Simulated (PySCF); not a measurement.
# SnH4: electronic structure in real space, part 2 of 4

Aim: take SnH4 and measure its response to a uniform field, compute its lowest excited states, see where an electron leaves and enters, localise its valence orbitals and analyse its density (charges, bond critical points, surface potential).

PySCF 2.14.0; Gaussian basis, gas phase. Earlier steps stand in the parts before.

### Step 4. Excited states (HF/def2-svpd)

Input file input.py:

```python
import numpy as np
from pyscf import gto, scf, dft, tdscf
from pyscf.scf import atom_ks, atom_hf
from scipy.linalg import block_diag

def solve(mol, dm0=None, hcore=None):
    mf = scf.UHF(mol) if mol.spin else scf.RHF(mol)
    mf = mf.density_fit(auxbasis='def2-universal-jkfit')
    mf.conv_tol, mf.max_cycle = 1e-8, 80
    if hcore is not None:
        mf.get_hcore = lambda *args: hcore
    mf.kernel(dm0)
    if not mf.converged:
        mf = mf.newton().run(mf.mo_coeff, mf.mo_occ, max_cycle=30)
    assert mf.converged, 'SCF not converged'
    return mf

mol = gto.M(atom='''
Sn    -0.00001     0.00000     0.00000
H     -0.94602    -1.24362    -0.49295
H     -0.94602     1.24363     0.49295
H      0.94620    -0.49301     1.24346
H      0.94620     0.49302    -1.24346
''', basis='def2-svpd', ecp={'Sn': 'def2-svpd'}, charge=0, spin=0, verbose=4)
mf = solve(mol)
td = mf.TDA()
td.nstates, td.singlet, td.conv_tol = 5, True, 1e-5
td.kernel()
td.analyze()
x, y = np.array([p[0] for p in td.xy]), np.array([p[1] + 0 * p[0] for p in td.xy])
f, mu = td.oscillator_strength(), td.transition_dipole()
nto = [td.get_nto(state=i + 1, verbose=4) for i in range(len(td.e))]
# spherically averaged free atoms, for the promolecule
atm = scf.atom_hf.get_atm_nrhf(mol)
pro = block_diag(*[(atm[a[0]][2] * atm[a[0]][3]) @ atm[a[0]][2].T for a in mol._atom])
np.savez('result.npz', e=td.e, f=f, ok=td.converged, w=[n[0] for n in nto], nto=[n[1] for n in nto], x=x, y=y, c=mf.mo_coeff, occ=mf.mo_occ, eps=mf.mo_energy, pro=pro, mu=mu)
```

Started as:

```sh
OMP_NUM_THREADS=1 python input.py
```

The log of the run:

```text
[ENV] PYSCF_TMPDIR <dir>
[ENV] PYSCF_MAX_MEMORY 1650
[INPUT] verbose = 4
[INPUT] num. atoms = 5
[INPUT] num. electrons = 26
[INPUT] charge = 0
[INPUT] spin (= nelec alpha-beta = 2S) = 0
[INPUT] symmetry False subgroup None
[INPUT] Mole.unit = angstrom
[INPUT] Symbol           X                Y                Z      unit          X                Y                Z       unit  Magmom
[INPUT]  1 Sn    -0.000010000000   0.000000000000   0.000000000000 AA   -0.000018897261   0.000000000000   0.000000000000 Bohr   0.0
[INPUT]  2 H     -0.946020000000  -1.243620000000  -0.492950000000 AA   -1.787718708361  -2.350101203032  -0.931540493104 Bohr   0.0
[INPUT]  3 H     -0.946020000000   1.243630000000   0.492950000000 AA   -1.787718708361   2.350120100293   0.931540493104 Bohr   0.0
[INPUT]  4 H      0.946200000000  -0.493010000000   1.243460000000 AA    1.788058859063  -0.931653876672   2.349798846852 Bohr   0.0
[INPUT]  5 H      0.946200000000   0.493020000000  -1.243460000000 AA    1.788058859063   0.931672773933  -2.349798846852 Bohr   0.0

nuclear repulsion = 29.6082245834535
number of shells = 28
number of NR pGTOs = 107
number of NR cGTOs = 64
basis = def2-svpd
ecp = {'Sn': 'def2-svpd'}

******** <class 'pyscf.df.df_jk.DFRHF'> ********
method = DFRHF
initial guess = minao
damping factor = 0
level_shift factor = 0
DIIS = <class 'pyscf.scf.diis.CDIIS'>
diis_start_cycle = 1
diis_space = 8
diis_damp = 0
SCF conv_tol = 1e-08
SCF conv_tol_grad = None
SCF max_cycles = 80
direct_scf = False
Set gradient conv threshold to 0.0001
Initial guess from minao.
******** <class 'pyscf.df.df.DF'> ********
auxbasis = def2-universal-jkfit
init E= -191.522669791057
  HOMO = -0.933631119908724  LUMO = -0.381008307050982  gap/eV = 15.03763
cycle= 1 E= -215.019612200632  delta_E= -23.5  |g|= 1.66  |ddm|= 6.46
  HOMO = -0.31890722418196  LUMO = 0.0752044673266647  gap/eV = 10.72433
cycle= 2 E= -215.557697742289  delta_E= -0.538  |g|= 0.706  |ddm|= 4.08
  HOMO = -0.437683070413298  LUMO = 0.0636473546232335  gap/eV = 13.64190
cycle= 3 E= -215.626307198108  delta_E= -0.0686  |g|= 0.037  |ddm|= 0.638
  HOMO = -0.451665052589899  LUMO = 0.0631199235261093  gap/eV = 14.00801
cycle= 4 E= -215.627050076653  delta_E= -0.000743  |g|= 0.0104  |ddm|= 0.103
  HOMO = -0.452513696254931  LUMO = 0.0631618332393904  gap/eV = 14.03225
cycle= 5 E= -215.627124087589  delta_E= -7.4e-05  |g|= 0.00078  |ddm|= 0.0399
  HOMO = -0.452435416617997  LUMO = 0.0631873121616504  gap/eV = 14.03081
cycle= 6 E= -215.627124724766  delta_E= -6.37e-07  |g|= 8.86e-05  |ddm|= 0.00282
  HOMO = -0.452441439326664  LUMO = 0.0631822711042425  gap/eV = 14.03084
cycle= 7 E= -215.627124731909  delta_E= -7.14e-09  |g|= 1.13e-05  |ddm|= 0.000322
  HOMO = -0.452442056181089  LUMO = 0.0631819873905251  gap/eV = 14.03084
Extra cycle  E= -215.627124731988  delta_E= -7.84e-11  |g|= 3.33e-06  |ddm|= 3.52e-05
converged SCF energy = -215.627124731988

******** <class 'pyscf.tdscf.rhf.TDA'> for <class 'pyscf.df.df_jk.DFRHF'> ********
nstates = 5 singlet
deg_eia_thresh = 1.000e-03
wfnsym = None
conv_tol = 1e-05
eigh lindep = 1e-12
eigh level_shift = 0
eigh max_cycle = 100

Excitation energies (eV)
[9.38021888 9.38084487 9.38133772 9.42042756 9.42114461]

** Singlet excitation energies and oscillator strengths **
Excited State   1:      9.38022 eV    132.18 nm  f=0.0000
      11 -> 19       -0.18047
      12 -> 15        0.46445
      13 -> 16       -0.46480
Excited State   2:      9.38084 eV    132.17 nm  f=0.0000
      11 -> 15        0.46509
      12 -> 19       -0.10549
      13 -> 17       -0.46233
      13 -> 18       -0.12225
Excited State   3:      9.38134 eV    132.16 nm  f=0.0000
      11 -> 16        0.46507
      12 -> 17       -0.46235
      12 -> 18        0.12565
      13 -> 18        0.11061
Excited State   4:      9.42043 eV    131.61 nm  f=0.3188
      11 -> 22       -0.10033
      13 -> 14        0.66442
      13 -> 23       -0.14828
Excited State   5:      9.42114 eV    131.60 nm  f=0.3189
      12 -> 14       -0.66441
      12 -> 23        0.14831

** Transition electric dipole moments (AU) **
state          X           Y           Z        Dip. S.      Osc.
  1         0.0004     -0.0000      0.0001      0.0000      0.0000
  2         0.0000      0.0009     -0.0022      0.0000      0.0000
  3        -0.0001     -0.0007      0.0005      0.0000      0.0000
  4         0.0107      0.1093     -1.1701      1.3811      0.3188
  5        -0.0296      1.1700      0.1090      1.3817      0.3189

WARN: ECP detected. Skipping calculation of transition velocity and magnetic dipole moments, which have not yet been implemented.

State 1: 9.38022 eV  NTO largest component 0.4608273091865064
    occ-NTO: 0.969516 (MO #13)
    vir-NTO: 0.302773 (MO #15) + 0.922299 (MO #16)
State 2: 9.38084 eV  NTO largest component 0.4898709228130208
    occ-NTO: 0.998269 (MO #13)
    vir-NTO: 0.939163 (MO #17)
State 3: 9.38134 eV  NTO largest component 0.4898466072675345
    occ-NTO: 0.997651 (MO #12)
    vir-NTO: 0.939029 (MO #17)
State 4: 9.42043 eV  NTO largest component 0.9577213735356158
    occ-NTO: 0.999996 (MO #13)
    vir-NTO: 0.960181 (MO #14)
State 5: 9.42114 eV  NTO largest component 0.9577004108185233
    occ-NTO: 0.999993 (MO #12)
    vir-NTO: 0.960177 (MO #14)
Spherically averaged atomic HF for {'H', 'Sn'}

******** <class 'pyscf.scf.atom_hf.AtomSphAverageRHF'> ********
method = AtomSphAverageRHF
initial guess = minao
damping factor = 0
level_shift factor = 0
DIIS = <class 'pyscf.scf.diis.CDIIS'>
diis_start_cycle = 1
diis_space = 8
diis_damp = 0
SCF conv_tol = 1e-09
SCF conv_tol_grad = None
SCF max_cycles = 50
direct_scf = True
direct_scf_tol = 1e-13
atom = Sn
Set gradient conv threshold to 3.16228e-05
init E= -190.034330239005
cycle= 1 E= -212.714788089869  delta_E= -22.7  |g|=    0  |ddm|=  6.1
cycle= 2 E= -213.104754782782  delta_E= -0.39  |g|=    0  |ddm|= 3.77
cycle= 3 E= -213.141147736139  delta_E= -0.0364  |g|=    0  |ddm|= 0.583
cycle= 4 E= -213.141251693145  delta_E= -0.000104  |g|=    0  |ddm|= 0.0628
cycle= 5 E= -213.141260206451  delta_E= -8.51e-06  |g|=    0  |ddm|= 0.0197
cycle= 6 E= -213.141260225861  delta_E= -1.94e-08  |g|=    0  |ddm|= 0.000843
cycle= 7 E= -213.141260225917  delta_E= -5.58e-11  |g|=    0  |ddm|= 8.98e-05
Extra cycle  E= -213.141260225918  delta_E= -5.68e-13  |g|=    0  |ddm|= 3.86e-06
Atomic HF for atom  Sn  converged. SCF energy = -213.141260225918

******** 1 electron system ********
Atomic HF for atom  H  converged. SCF energy = -0.499278405714347
```

Run time: 4 s. Hardware: 1 thread of Intel Xeon Platinum 8259CL at 2.50GHz (Skylake/Cascade Lake), shared host; peak memory 0.21 GiB.

### Step 5. Analysis of result.npz

CIS singlet states:

```
state  energy (eV)      f  leading pair's weight
   S1         9.38  0.000                   0.46
   S2         9.38  0.000                   0.49
   S3         9.38  0.000                   0.49
   S4         9.42  0.319                   0.96
   S5         9.42  0.319                   0.96
```

### Step 6. Removing and adding an electron (LDA (SVWN)/def2-svp)

Input file input.py:

```python
import numpy as np
from pyscf import gto, scf, dft
from pyscf.scf import atom_ks, atom_hf
from scipy.linalg import block_diag

def solve(mol, dm0=None, hcore=None):
    mf = (dft.UKS if mol.spin else dft.RKS)(mol, xc='svwn')
    mf.grids.level = 3
    mf = mf.density_fit(auxbasis='def2-universal-jkfit')
    mf.conv_tol, mf.max_cycle = 1e-8, 80
    if hcore is not None:
        mf.get_hcore = lambda *args: hcore
    mf.kernel(dm0)
    if not mf.converged:
        mf = mf.newton().run(mf.mo_coeff, mf.mo_occ, max_cycle=30)
    assert mf.converged, 'SCF not converged'
    return mf

mol = gto.M(atom='''
Sn    -0.00001     0.00000     0.00000
H     -0.94602    -1.24362    -0.49295
H     -0.94602     1.24363     0.49295
H      0.94620    -0.49301     1.24346
H      0.94620     0.49302    -1.24346
''', basis='def2-svp', ecp={'Sn': 'def2-svp'}, charge=0, spin=0, verbose=4)
mf = solve(mol)
out = dict(e0=mf.e_tot, dm0=mf.make_rdm1(), c=mf.mo_coeff, occ=mf.mo_occ, eps=mf.mo_energy)
for name, dq, spin in [('cation', 1, 1), ('anion', -1, 1)]:
    ion = mol.copy().set(charge=mol.charge + dq, spin=spin).build()
    mi = solve(ion)
    if spin and dq > 0 and mol.nao < 130:
        c, _, stable, _ = mi.stability(return_status=True)
        if not stable:
            mi = solve(ion, mi.make_rdm1(c, mi.mo_occ))
    print(name, 'vertical energy change / eV', (mi.e_tot - mf.e_tot) * 27.211386)
    out.update({'e_' + name: mi.e_tot, 'dm_' + name: mi.make_rdm1(), 's2_' + name: mi.spin_square()[0], 'eps_' + name: mi.mo_energy, 'occ_' + name: mi.mo_occ})
# spherically averaged free atoms, for the promolecule
atom_ks.AtomSphAverageRKS.init_guess_by_vsap = lambda self, mol=None: self.init_guess_by_minao(mol)  # core potentials
atm = atom_ks.get_atm_nrks(mol, xc='svwn')
pro = block_diag(*[(atm[a[0]][2] * atm[a[0]][3]) @ atm[a[0]][2].T for a in mol._atom])
np.savez('result.npz', pro=pro, **out)
```

Started as:

```sh
OMP_NUM_THREADS=1 python input.py
```

The log of the run:

```text
[ENV] PYSCF_TMPDIR <dir>
[ENV] PYSCF_MAX_MEMORY 1650
[INPUT] verbose = 4
[INPUT] num. atoms = 5
[INPUT] num. electrons = 26
[INPUT] charge = 0
[INPUT] spin (= nelec alpha-beta = 2S) = 0
[INPUT] symmetry False subgroup None
[INPUT] Mole.unit = angstrom
[INPUT] Symbol           X                Y                Z      unit          X                Y                Z       unit  Magmom
[INPUT]  1 Sn    -0.000010000000   0.000000000000   0.000000000000 AA   -0.000018897261   0.000000000000   0.000000000000 Bohr   0.0
[INPUT]  2 H     -0.946020000000  -1.243620000000  -0.492950000000 AA   -1.787718708361  -2.350101203032  -0.931540493104 Bohr   0.0
[INPUT]  3 H     -0.946020000000   1.243630000000   0.492950000000 AA   -1.787718708361   2.350120100293   0.931540493104 Bohr   0.0
[INPUT]  4 H      0.946200000000  -0.493010000000   1.243460000000 AA    1.788058859063  -0.931653876672   2.349798846852 Bohr   0.0
[INPUT]  5 H      0.946200000000   0.493020000000  -1.243460000000 AA    1.788058859063   0.931672773933  -2.349798846852 Bohr   0.0

nuclear repulsion = 29.6082245834535
number of shells = 22
number of NR pGTOs = 89
number of NR cGTOs = 46
basis = def2-svp
ecp = {'Sn': 'def2-svp'}

******** <class 'pyscf.df.df_jk.DFRKS'> ********
method = DFRKS
initial guess = minao
damping factor = 0
level_shift factor = 0
DIIS = <class 'pyscf.scf.diis.CDIIS'>
diis_start_cycle = 1
diis_space = 8
diis_damp = 0
SCF conv_tol = 1e-08
SCF conv_tol_grad = None
SCF max_cycles = 80
direct_scf = False
XC library pyscf.dft.libxc version 7.0.0
    S. Lehtola, C. Steigemann, M. J.T. Oliveira, and M. A.L. Marques.,  SoftwareX 7, 1–5 (2018)
XC functionals = svwn
    P. A. M. Dirac.,  Math. Proc. Cambridge Philos. Soc. 26, 376 (1930)
    F. Bloch.,  Z. Phys. 57, 545 (1929)
    S. H. Vosko, L. Wilk, and M. Nusair.,  Can. J. Phys. 58, 1200 (1980)
radial grids:
    Treutler-Ahlrichs [JCP 102, 346 (1995); DOI:10.1063/1.469408] (M4) radial grids

becke partition: Becke, JCP 88, 2547 (1988); DOI:10.1063/1.454033
pruning grids: <function nwchem_prune at 0x74e24ed33600>
grids dens level: 3
symmetrized grids: False
atomic radii adjust function: <function treutler_atomic_radii_adjust at 0x74e24ed33ba0>
small_rho_cutoff = 0
Set gradient conv threshold to 0.0001
Initial guess from minao.
tot grids = 61192
init E= -193.65098206006
[... the frontier-level lines of each cycle are left out ...]
cycle= 1 E= -214.938672700182  delta_E= -21.3  |g|= 2.67  |ddm|= 6.99
cycle= 2 E= -213.797547546416  delta_E= 1.14  |g|= 4.01  |ddm|= 6.28
cycle= 3 E= -216.259407191415  delta_E= -2.46  |g|= 0.105  |ddm|=  2.7
cycle= 4 E= -216.26199787703  delta_E= -0.00259  |g|= 0.0661  |ddm|= 0.277
cycle= 5 E= -216.263948474325  delta_E= -0.00195  |g|= 0.00271  |ddm|= 0.125
cycle= 6 E= -216.263950171053  delta_E= -1.7e-06  |g|= 0.000237  |ddm|= 0.00418
cycle= 7 E= -216.263950198269  delta_E= -2.72e-08  |g|= 2.94e-05  |ddm|= 0.000529
cycle= 8 E= -216.263950198476  delta_E= -2.06e-10  |g|= 3.38e-06  |ddm|= 4.56e-05
Extra cycle  E= -216.263950198476  delta_E= -1.71e-13  |g|= 3.45e-06  |ddm|= 1.12e-05
converged SCF energy = -216.263950198476

******** <class 'pyscf.df.df_jk.DFUKS'> ********
method = DFUKS
initial guess = minao
damping factor = 0
level_shift factor = 0
DIIS = <class 'pyscf.scf.diis.CDIIS'>
diis_start_cycle = 1
diis_space = 8
diis_damp = 0
SCF conv_tol = 1e-08
SCF conv_tol_grad = None
SCF max_cycles = 80
direct_scf = False
number electrons alpha = 13  beta = 12
XC library pyscf.dft.libxc version 7.0.0
    S. Lehtola, C. Steigemann, M. J.T. Oliveira, and M. A.L. Marques.,  SoftwareX 7, 1–5 (2018)
XC functionals = svwn
    P. A. M. Dirac.,  Math. Proc. Cambridge Philos. Soc. 26, 376 (1930)
    F. Bloch.,  Z. Phys. 57, 545 (1929)
    S. H. Vosko, L. Wilk, and M. Nusair.,  Can. J. Phys. 58, 1200 (1980)
radial grids:
    Treutler-Ahlrichs [JCP 102, 346 (1995); DOI:10.1063/1.469408] (M4) radial grids

becke partition: Becke, JCP 88, 2547 (1988); DOI:10.1063/1.454033
pruning grids: <function nwchem_prune at 0x74e24ed33600>
grids dens level: 3
symmetrized grids: False
atomic radii adjust function: <function treutler_atomic_radii_adjust at 0x74e24ed33ba0>
small_rho_cutoff = 0
Set gradient conv threshold to 0.0001
tot grids = 61192
init E= -193.65098206006



cycle= 1 E= -214.777774178502  delta_E= -21.1  |g|= 1.78  |ddm|= 4.89
cycle= 2 E= -214.227729249723  delta_E= 0.55  |g|= 2.24  |ddm|= 4.08
cycle= 3 E= -215.810244830715  delta_E= -1.58  |g|= 0.171  |ddm|= 1.89
cycle= 4 E= -215.741514661254  delta_E= 0.0687  |g|= 0.293  |ddm|= 0.869
cycle= 5 E= -215.814388815234  delta_E= -0.0729  |g|= 0.14  |ddm|= 0.296
cycle= 6 E= -215.815744200218  delta_E= -0.00136  |g|= 0.137  |ddm|= 0.762
cycle= 7 E= -215.816379193854  delta_E= -0.000635  |g|= 0.133  |ddm|= 0.206
cycle= 8 E= -215.818363333731  delta_E= -0.00198  |g|= 0.127  |ddm|= 0.276
cycle= 9 E= -215.821786027333  delta_E= -0.00342  |g|= 0.115  |ddm|= 0.0912
cycle= 10 E= -215.812204979209  delta_E= 0.00958  |g|= 0.147  |ddm|= 0.755
...
diis_space = 8
diis_damp = 0
SCF conv_tol = 1e-08
SCF conv_tol_grad = None
SCF max_cycles = 80
direct_scf = False
number electrons alpha = 14  beta = 13
XC library pyscf.dft.libxc version 7.0.0
    S. Lehtola, C. Steigemann, M. J.T. Oliveira, and M. A.L. Marques.,  SoftwareX 7, 1–5 (2018)
XC functionals = svwn
    P. A. M. Dirac.,  Math. Proc. Cambridge Philos. Soc. 26, 376 (1930)
    F. Bloch.,  Z. Phys. 57, 545 (1929)
    S. H. Vosko, L. Wilk, and M. Nusair.,  Can. J. Phys. 58, 1200 (1980)
radial grids:
    Treutler-Ahlrichs [JCP 102, 346 (1995); DOI:10.1063/1.469408] (M4) radial grids

becke partition: Becke, JCP 88, 2547 (1988); DOI:10.1063/1.454033
pruning grids: <function nwchem_prune at 0x74e24ed33600>
grids dens level: 3
symmetrized grids: False
atomic radii adjust function: <function treutler_atomic_radii_adjust at 0x74e24ed33ba0>
small_rho_cutoff = 0
Set gradient conv threshold to 0.0001
tot grids = 61192
init E= -193.65098206006




cycle= 1 E= -214.567575595005  delta_E= -20.9  |g|= 1.95  |ddm|=  5.1
cycle= 2 E= -211.784632651485  delta_E= 2.78  |g|= 3.82  |ddm|= 8.83
cycle= 3 E= -216.132816788084  delta_E= -4.35  |g|= 0.195  |ddm|= 4.06
cycle= 4 E= -216.157876158129  delta_E= -0.0251  |g|= 0.0853  |ddm|= 0.788
cycle= 5 E= -216.164405536047  delta_E= -0.00653  |g|= 0.00848  |ddm|= 0.804
cycle= 6 E= -216.164471498999  delta_E= -6.6e-05  |g|= 0.00215  |ddm|= 0.0413
cycle= 7 E= -216.164492144957  delta_E= -2.06e-05  |g|= 0.00285  |ddm|= 0.338
cycle= 8 E= -216.164496358938  delta_E= -4.21e-06  |g|= 0.00223  |ddm|= 0.0217
cycle= 9 E= -216.164505521303  delta_E= -9.16e-06  |g|= 0.000856  |ddm|= 0.18
cycle= 10 E= -216.164506348536  delta_E= -8.27e-07  |g|= 0.000422  |ddm|= 0.0356
cycle= 11 E= -216.164506576603  delta_E= -2.28e-07  |g|= 4.96e-05  |ddm|= 0.0194
cycle= 12 E= -216.164506580215  delta_E= -3.61e-09  |g|= 6.91e-06  |ddm|= 0.00302
Extra cycle  E= -216.164506580227  delta_E= -1.17e-11  |g|= 5.54e-06  |ddm|= 0.00018
converged SCF energy = -216.164506580227  <S^2> = 0.75028738  2S+1 = 2.0002874
anion vertical energy change / eV 2.7059986814050943
Spherically averaged atomic KS for {'Sn', 'H'}

******** <class 'pyscf.scf.atom_ks.AtomSphAverageRKS'> ********
method = AtomSphAverageRKS
initial guess = vsap
damping factor = 0
level_shift factor = 0
diis_start_cycle = 1
diis_space = 12
SCF conv_tol = 1e-09
SCF conv_tol_grad = None
SCF max_cycles = 50
direct_scf = True
direct_scf_tol = 1e-13
XC library pyscf.dft.libxc version 7.0.0
    S. Lehtola, C. Steigemann, M. J.T. Oliveira, and M. A.L. Marques.,  SoftwareX 7, 1–5 (2018)
XC functionals = svwn
    P. A. M. Dirac.,  Math. Proc. Cambridge Philos. Soc. 26, 376 (1930)
    F. Bloch.,  Z. Phys. 57, 545 (1929)
    S. H. Vosko, L. Wilk, and M. Nusair.,  Can. J. Phys. 58, 1200 (1980)
radial grids:
    Treutler-Ahlrichs [JCP 102, 346 (1995); DOI:10.1063/1.469408] (M4) radial grids

becke partition: Becke, JCP 88, 2547 (1988); DOI:10.1063/1.454033
pruning grids: <function nwchem_prune at 0x74e24ed33600>
grids dens level: 3
symmetrized grids: False
atomic radii adjust function: <function treutler_atomic_radii_adjust at 0x74e24ed33ba0>
User specified grid scheme (100, 434)
small_rho_cutoff = 0
Set gradient conv threshold to 3.16228e-05
tot grids = 22968
init E= -162.052981862865
cycle= 1 E= -183.588365575367  delta_E= -21.5  |g|=    0  |ddm|=  6.5
cycle= 2 E= -183.716266363509  delta_E= -0.128  |g|=    0  |ddm|= 5.16
cycle= 3 E= -184.26778174218  delta_E= -0.552  |g|=    0  |ddm|= 2.25
cycle= 4 E= -184.271319105068  delta_E= -0.00354  |g|=    0  |ddm|= 0.648
cycle= 5 E= -184.277517426643  delta_E= -0.0062  |g|=    0  |ddm|= 0.314
cycle= 6 E= -184.277560873015  delta_E= -4.34e-05  |g|=    0  |ddm|= 0.066
cycle= 7 E= -184.277630610434  delta_E= -6.97e-05  |g|=    0  |ddm|= 0.0335
cycle= 8 E= -184.277631111208  delta_E= -5.01e-07  |g|=    0  |ddm|= 0.00728
cycle= 9 E= -184.277631906813  delta_E= -7.96e-07  |g|=    0  |ddm|= 0.00362
cycle= 10 E= -184.27763191255  delta_E= -5.74e-09  |g|=    0  |ddm|= 0.000769
cycle= 11 E= -184.277631921657  delta_E= -9.11e-09  |g|=    0  |ddm|= 0.000386
cycle= 12 E= -184.277631921799  delta_E= -1.42e-10  |g|=    0  |ddm|= 2.71e-05
Extra cycle  E= -184.27763192181  delta_E= -1.12e-11  |g|=    0  |ddm|= 3.45e-05
Atomic HF for atom  Sn  converged. SCF energy = -184.27763192181

******** <class 'pyscf.scf.atom_ks.AtomSphAverageRKS'> ********
method = AtomSphAverageRKS
initial guess = vsap
damping factor = 0
level_shift factor = 0
diis_start_cycle = 1
diis_space = 12
SCF conv_tol = 1e-09
SCF conv_tol_grad = None
SCF max_cycles = 50
direct_scf = True
direct_scf_tol = 1e-13
XC library pyscf.dft.libxc version 7.0.0
    S. Lehtola, C. Steigemann, M. J.T. Oliveira, and M. A.L. Marques.,  SoftwareX 7, 1–5 (2018)
XC functionals = svwn
    P. A. M. Dirac.,  Math. Proc. Cambridge Philos. Soc. 26, 376 (1930)
    F. Bloch.,  Z. Phys. 57, 545 (1929)
    S. H. Vosko, L. Wilk, and M. Nusair.,  Can. J. Phys. 58, 1200 (1980)
radial grids:
    Treutler-Ahlrichs [JCP 102, 346 (1995); DOI:10.1063/1.469408] (M4) radial grids

becke partition: Becke, JCP 88, 2547 (1988); DOI:10.1063/1.454033
pruning grids: <function nwchem_prune at 0x74e24ed33600>
grids dens level: 3
symmetrized grids: False
atomic radii adjust function: <function treutler_atomic_radii_adjust at 0x74e24ed33ba0>
User specified grid scheme (100, 434)
small_rho_cutoff = 0
Set gradient conv threshold to 3.16228e-05
tot grids = 26240
init E= 29.1780044077122
cycle= 1 E= 29.1646803814468  delta_E= -0.0133  |g|=    0  |ddm|= 0.299
cycle= 2 E= 29.1643939217915  delta_E= -0.000286  |g|=    0  |ddm|= 0.0441
cycle= 3 E= 29.164388034474  delta_E= -5.89e-06  |g|=    0  |ddm|= 0.00632
cycle= 4 E= 29.1643879105078  delta_E= -1.24e-07  |g|=    0  |ddm|= 0.000917
cycle= 5 E= 29.1643879079059  delta_E= -2.6e-09  |g|=    0  |ddm|= 0.000133
cycle= 6 E= 29.1643879078601  delta_E= -4.58e-11  |g|=    0  |ddm|= 9.71e-06
Extra cycle  E= 29.1643879078503  delta_E= -9.78e-12  |g|=    0  |ddm|= 8.15e-06
Atomic HF for atom  H  converged. SCF energy = 29.1643879078503
```

It took 58 s on 1 thread of Intel Xeon Platinum 8259CL at 2.50GHz (Skylake/Cascade Lake), shared host; peak memory 0.22 GiB.

(Continued in part 3 of 4.)
